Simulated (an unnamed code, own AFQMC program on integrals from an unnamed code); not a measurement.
# GeHO (quartet): quantum Monte Carlo beside coupled cluster at angle O2–Ge1–H3 = 70.9°, cc-pVDZ

Aim: compute GeHO (quartet) with auxiliary-field quantum Monte Carlo on the same integrals as coupled cluster, and set the energies side by side.

Program: unnamed code, Gaussian basis, and an in-house AFQMC program on its integrals; all values are calculated. Level of theory: cc-pVDZ, frozen cores. These are calculated values, not measurements.

To be run: PBE (unrestricted); r2SCAN (unrestricted); PBE0 (unrestricted); B3LYP (unrestricted); wB97M-V (unrestricted); B2PLYP (unrestricted); CCSD(T) on UHF; CCSDT(Q) on UHF; Phaseless AFQMC, CISD trial on UHF; Phaseless AFQMC, single-determinant trial on UHF; Free-projection AFQMC, CISD trial on UHF.

## 1. The system

The geometry derives from a PBE0/def2-TZVP stationary point (not a proven minimum). One angle is set to the value named; bond lengths are kept. No spin-orbit coupling is included. The filled d shell of Ge may be among the frozen orbitals whatever the setting's name suggests; the logs give the count.

3 atoms, charge 0, spin multiplicity 4.

Atoms are counted from 1 here; the program's logs count them from 0.

Bond lengths: Ge1–O2 1.855 Å, Ge1–H3 1.563 Å. Angles: O2–Ge1–H3 70.9°.

## 2. PBE (unrestricted)

Input file in.yaml:

```yaml
crystal:
  periodic: [false, false, false]
  atoms:
    - {symbol: Ge, position_ang: [0.000000, -0.160728, 0.296470]}
    - {symbol: O, position_ang: [0.000000, 0.642053, -1.375919]}
    - {symbol: H, position_ang: [0.000000, 1.391726, 0.474502]}
basis:
  gaussian: {orbitals: cc-pVDZ}
magnetization: {spin_polarized: true, initial_magnetization: 3}
hamiltonian: {xc: {name: PBE}}
output: {orbitals: {seedname: orbitals}}
```

Run with:

```console
> dft run in.yaml --threads 1 --pin off --events-out ev --progress --plain --max-ram 1382MiB
```

The log of the run:

```text
Functional definition: PBE
  name "PBE"
  cite "Perdew, Burke & Ernzerhof, Phys. Rev. Lett. 77, 3865 (1996) doi:10.1103/PhysRevLett.77.3865"
  parent pbe
  parameter kappa = 0.804
  parameter beta = 0.06672455060314922
  exchange = pbe_x(kappa = kappa, mu = beta*pi^2/3)
  correlation = pbe_c(beta = beta)
568 factors; their error is unknown
mean field evaluation 1: about -58561.5319 eV, gradient 2.7e1 eV
mean field evaluation 2: about -58486.9789 eV, gradient 1.0e2 eV
mean field evaluation 4: about -58562.2133 eV, gradient 2.0e1 eV
mean field evaluation 8: about -58564.6754 eV, gradient 1.7e-1 eV
mean field evaluation 16: about -58564.6578 eV, gradient 3.5e-4 eV
mean field evaluation 32: about -58564.2305 eV, gradient 5.9e0 eV
mean field evaluation 64: about -58564.6578 eV, gradient 9.5e-6 eV
mean field evaluation 96: about -58564.7114 eV, gradient 1.1e0 eV
mean field -58564.73956600 eV, -2152.2144824442 hartree, gradient 8.7e-6 eV, S^2 3.754289; 13 other end points of the search recorded, 0 dependent functions left out
reference -58564.73959273 eV, -2152.2144834267 hartree; 22, 19 occupied and 24, 27 virtual orbitals, 568 factors
Total energy: -58564.73959273 eV, -2152.2144834267 hartree
```

Run time: 7.5 s. Hardware: 1 thread of Arm Neoverse V2, shared host.

From the report: ⟨S²⟩ of the determinant 3.754 (pure quartet: 3.75).

## 3. r2SCAN (unrestricted)

in.yaml, as its differences from that of step 2:

```diff
@@ -9,3 +9,2 @@
 magnetization: {spin_polarized: true, initial_magnetization: 3}
-hamiltonian: {xc: {name: PBE}}
-output: {orbitals: {seedname: orbitals}}
+hamiltonian: {xc: {name: r2SCAN}}
```

Launched as before.

The log of the run, cut to the lines that bear on the results:

```text
Functional definition: r2SCAN
  name "r2SCAN"
  cite "Furness, Kaplan, Ning, Perdew & Sun, J. Phys. Chem. Lett. 11, 8208 (2020) doi:10.1021/acs.jpclett.0c02405"
  cite "Furness, Kaplan, Ning, Perdew & Sun, J. Phys. Chem. Lett. 11, 9248 (2020) doi:10.1021/acs.jpclett.0c03077"
  parent r2scan
[...]
568 factors; their error is unknown
[...]
mean field -58574.24189529 eV, -2152.5636866046 hartree, gradient 2.5e-6 eV, S^2 3.764450; 5 other end points of the search recorded, 0 dependent functions left out
reference -58574.24190395 eV, -2152.5636869229 hartree; 22, 19 occupied and 24, 27 virtual orbitals, 568 factors
Total energy: -58574.24190395 eV, -2152.5636869229 hartree
```

Wall time 12 s (1 thread of Arm Neoverse V2, shared host).

From the report: ⟨S²⟩ of the determinant 3.764 (pure quartet: 3.75).

## 4. PBE0 (unrestricted)

in.yaml, as its differences from that of step 3:

```diff
@@ -9,2 +9,3 @@
 magnetization: {spin_polarized: true, initial_magnetization: 3}
-hamiltonian: {xc: {name: r2SCAN}}
+hamiltonian: {xc: {name: PBE0}}
+output: {orbitals: {seedname: orbitals}}
```

The command is unchanged.

The log of the run, cut to the lines that bear on the results:

```text
Functional definition: PBE0
  name "PBE0"
  cite "Adamo & Barone, J. Chem. Phys. 110, 6158 (1999) doi:10.1063/1.478522"
  cite "Perdew, Burke & Ernzerhof, Phys. Rev. Lett. 77, 3865 (1996) doi:10.1103/PhysRevLett.77.3865"
  parent pbe
[...]
500 factors; integrals over basis functions are off by at most 1.1e-3 eV
[...]
mean field -58566.10866900 eV, -2152.2647960514 hartree, gradient 7.1e-6 eV, S^2 3.760332; 3 other end points of the search recorded, 0 dependent functions left out
reference -58566.10868898 eV, -2152.2647967858 hartree; 22, 19 occupied and 24, 27 virtual orbitals, 500 factors
Total energy: -58566.10868898 eV, -2152.2647967858 hartree
```

Wall time 4.3 s (1 thread of Arm Neoverse V2, shared host).

From the report: ⟨S²⟩ of the determinant 3.760 (pure quartet: 3.75).

## 5. B3LYP (unrestricted)

in.yaml, as its differences from that of step 4:

```diff
@@ -9,3 +9,2 @@
 magnetization: {spin_polarized: true, initial_magnetization: 3}
-hamiltonian: {xc: {name: PBE0}}
-output: {orbitals: {seedname: orbitals}}
+hamiltonian: {xc: {name: B3LYP}}
```

Same command.

The log of the run, cut to the lines that bear on the results:

```text
Functional definition: B3LYP
  name "B3LYP"
  cite "Stephens, Devlin, Chabalowski & Frisch, J. Phys. Chem. 98, 11623 (1994) doi:10.1021/j100096a001"
  cite "Becke, Phys. Rev. A 38, 3098 (1988) doi:10.1103/PhysRevA.38.3098"
  cite "Lee, Yang & Parr, Phys. Rev. B 37, 785 (1988) doi:10.1103/PhysRevB.37.785"
  cite "Vosko, Wilk & Nusair, Can. J. Phys. 58, 1200 (1980) doi:10.1139/p80-159"
[...]
500 factors; integrals over basis functions are off by at most 1.1e-3 eV
[...]
mean field -58576.68255834 eV, -2152.6533793174 hartree, gradient 3.5e-6 eV, S^2 3.759384; 3 other end points of the search recorded, 0 dependent functions left out
reference -58576.68272897 eV, -2152.6533855880 hartree; 22, 19 occupied and 24, 27 virtual orbitals, 500 factors
Total energy: -58576.68272897 eV, -2152.6533855880 hartree
```

Wall time 4.4 s (1 thread of Arm Neoverse V2, shared host).

From the report: ⟨S²⟩ of the determinant 3.759 (pure quartet: 3.75).

## 6. wB97M-V (unrestricted)

in.yaml, as its differences from that of step 5:

```diff
@@ -9,2 +9,3 @@
 magnetization: {spin_polarized: true, initial_magnetization: 3}
-hamiltonian: {xc: {name: B3LYP}}
+hamiltonian: {xc: {name: wB97M-V}}
+output: {orbitals: {seedname: orbitals}}
```

Launched as before.

The log of the run, cut to the lines that bear on the results:

```text
Functional definition: wB97M-V
  name "wB97M-V"
  cite "Mardirossian & Head-Gordon, J. Chem. Phys. 144, 214110 (2016) doi:10.1063/1.4952647"
  cite "Becke, J. Chem. Phys. 107, 8554 (1997) doi:10.1063/1.475007"
  cite "Vydrov & Van Voorhis, J. Chem. Phys. 133, 244103 (2010) doi:10.1063/1.3521275"
  # Of w^i u^j: cxij and so on, Table III.
[...]
  gx(w, u) = 1 - cx + cx01*u + cx10*w
  gss(w, u) = css00 + css04*u^4 + css10*w + css20*w^2 + css43*w^4*u^3
  gos(w, u) = cos00 + cos10*w + (cos20 + cos21*u)*w^2 + (cos60 + cos61*u)*w^6
[...]
      + integral(e_c_pw_mod_opposite_spin*gos(b97_w_opposite, b97_u_opposite)) + vv10(b, c)
500 factors; integrals over basis functions are off by at most 1.1e-3 eV
127 factors; integrals over basis functions are off by at most 4.5e-6 eV
[...]
mean field -58571.52831666 eV, -2152.4639644293 hartree, gradient 3.8e-6 eV, S^2 3.760904; 3 other end points of the search recorded, 0 dependent functions left out
reference -58571.52834374 eV, -2152.4639654248 hartree; 22, 19 occupied and 24, 27 virtual orbitals, 500 factors
Total energy: -58571.52834374 eV, -2152.4639654248 hartree
```

Wall time 21 s (1 thread of Arm Neoverse V2, shared host).

From the report: ⟨S²⟩ of the determinant 3.761 (pure quartet: 3.75).

## 7. B2PLYP (unrestricted)

in.yaml, as its differences from that of step 6:

```diff
@@ -9,3 +9,3 @@
 magnetization: {spin_polarized: true, initial_magnetization: 3}
-hamiltonian: {xc: {name: wB97M-V}}
-output: {orbitals: {seedname: orbitals}}
+hamiltonian: {xc: {name: B2PLYP}}
+correlation: {electrons: outside_noble_gas}
```

Same command.

The log of the run, cut to the lines that bear on the results:

```text
Functional definition: B2PLYP
  name "B2PLYP"
  cite "Grimme, J. Chem. Phys. 124, 034108 (2006) doi:10.1063/1.2148954"
  cite "Becke, Phys. Rev. A 38, 3098 (1988) doi:10.1103/PhysRevA.38.3098"
  cite "Lee, Yang & Parr, Phys. Rev. B 37, 785 (1988) doi:10.1103/PhysRevB.37.785"
[...]
500 factors; integrals over basis functions are off by at most 1.1e-3 eV
[...]
mean field -58560.32043472 eV, -2152.0520823652 hartree, gradient 2.9e-6 eV, S^2 3.770898; 5 other end points of the search recorded, 0 dependent functions left out
15 core orbitals not correlated: weight in the atoms' cores, before any rotation towards them, 0.988 or more for the frozen orbitals, at most 0.012 for the correlated occupied ones
reference -58560.32054272 eV, -2152.0520863339 hartree; 7, 4 occupied and 24, 27 virtual orbitals, 500 factors
second order -7.16334627 eV of doubles, -0.00000000 eV of singles
Total energy: -58562.25464621 eV, -2152.1231633263 hartree
```

Run time: 6 s. Hardware: 1 thread of Arm Neoverse V2, shared host.

From the report: ⟨S²⟩ of the determinant 3.771 (pure quartet: 3.75).

## 8. CCSD(T) on UHF

in.yaml, as its differences from that of step 7:

```diff
@@ -9,3 +9,2 @@
 magnetization: {spin_polarized: true, initial_magnetization: 3}
-hamiltonian: {xc: {name: B2PLYP}}
-correlation: {electrons: outside_noble_gas}
+correlation: {method: ccsd_t, electrons: outside_noble_gas, hamiltonian_folder: ham}
```

The command is unchanged.

The log of the run, cut to the lines that bear on the results:

```text
Functional definition: HF
  name "HF"
  cite "Fock, Z. Phys. 61, 126 (1930) doi:10.1007/BF01340294"
  parent pbe
[...]
500 factors; integrals over basis functions are off by at most 1.1e-3 eV
[...]
mean field -58521.72364784 eV, -2150.6336766090 hartree, gradient 6.1e-6 eV, S^2 3.775871; 18 other end points of the search recorded, 0 dependent functions left out
determinant -58521.72364784 eV, -2150.6336766090 hartree, with singles and doubles -58528.06340777 eV, -2150.8666584894 hartree
determinant -58521.60686619 eV, -2150.6293849625 hartree, with singles and doubles -58528.03330611 eV, -2150.8655522736 hartree
determinant -58520.38562037 eV, -2150.5845050065 hartree, with singles and doubles -58526.86188368 eV, -2150.8225032934 hartree
determinant -58520.02186234 eV, -2150.5711371454 hartree, with singles and doubles -58525.99720074 eV, -2150.7907267816 hartree
[...]
determinant -58519.01962262 eV, -2150.5343055151 hartree, with singles and doubles -58525.52316376 eV, -2150.7733062436 hartree
determinant -58518.32454179 eV, -2150.5087617657 hartree, with singles and doubles -58524.94150246 eV, -2150.7519305851 hartree
determinant -58521.72364784 eV, -2150.6336766090 hartree, with singles and doubles -58528.07588572 eV, -2150.8671170456 hartree
determinant -58521.60686619 eV, -2150.6293849625 hartree, with singles and doubles -58528.03819692 eV, -2150.8657320078 hartree
15 core orbitals not correlated: weight in the atoms' cores, before any rotation towards them, 0.994 or more for the frozen orbitals, at most 0.005 for the correlated occupied ones
reference -58521.72364784 eV, -2150.6336766090 hartree; 7, 4 occupied and 24, 27 virtual orbitals, 500 factors
second order -5.59585171 eV of doubles, -0.00000000 eV of singles
cycle   1  -6.35223558 eV  change    2.3e-6 eV  update   2.8e-6
perturbative correction -0.18015452 eV, -0.0066205566 hartree
Total energy: -58528.25603794 eV, -2150.8737375176 hartree
```

It took 11 s on 1 thread of Arm Neoverse V2, shared host.

From the report: ⟨S²⟩ of the determinant 3.776 (pure quartet: 3.75); correlation -6.5324 eV; T1 0.039; largest double amplitude 0.04.

This run also writes the integrals to the folder ham.

[end of part 1 of 2]
